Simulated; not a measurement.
# LiHF2 (R-3m): equation of state

How stiff is LiHF2 in PBE, and what volume does it want? The cell is scaled to several volumes.

Everything below comes from runs of the program. Logs are shortened: lines on timing, memory, paths and dates and some standing lists are left out, and cuts for length are marked.

## (1) The structure

The structure is trigonal, space group R-3m (No. 166). Conventional cell: a = 2.934 Å, b = 2.934 Å, c = 13.100 Å, α = 90.00°, β = 90.00°, γ = 120.00°. F (site symmetry 3m) is surrounded by 1 H at 1.14 Å. Around Li (site symmetry -3m) lie 6 F at 1.99 Å. H (site symmetry -3m) is surrounded by 2 F at 1.14 Å.

The cell comes from a database or a generator and needn't be the stable form of this composition.

## (2) Equation of state, PBE

Potentials or basis: all-electron LAPW, scalar-relativistic.

No new run: the results of the series are fitted here.

What came out:

```yaml
Equilibrium_volume: "8.63 Å³/atom (rough: see the caveat)"
Bulk_modulus_at_fixed_shape_and_positions: 70 GPa (rough)
```

Energy against volume, from the lowest point:
| volume (Å³/atom) | energy (meV/atom) |
| --- | --- |
| 7.650 | 29.85 |
| 7.813 | 20.08 |
| 7.976 | 12.48 |
| 8.138 | 6.84 |
| 8.301 | 2.99 |
| 8.464 | 0.76 |
| 8.627 | 0.00 |

Caveat: the minimum lies near or beyond the end of the volumes run; the cell was scaled at fixed shape and fractional positions, which overstates the stiffness of a crystal with free parameters, most of all of layers and chains.

Timing: the PBE equation of state behind this (4 atoms in its input) took 2.9 min (wall time) on 2 threads of AMD EPYC 7R43 (Zen 3). The host was shared, so the time is rough. The program was a development build.
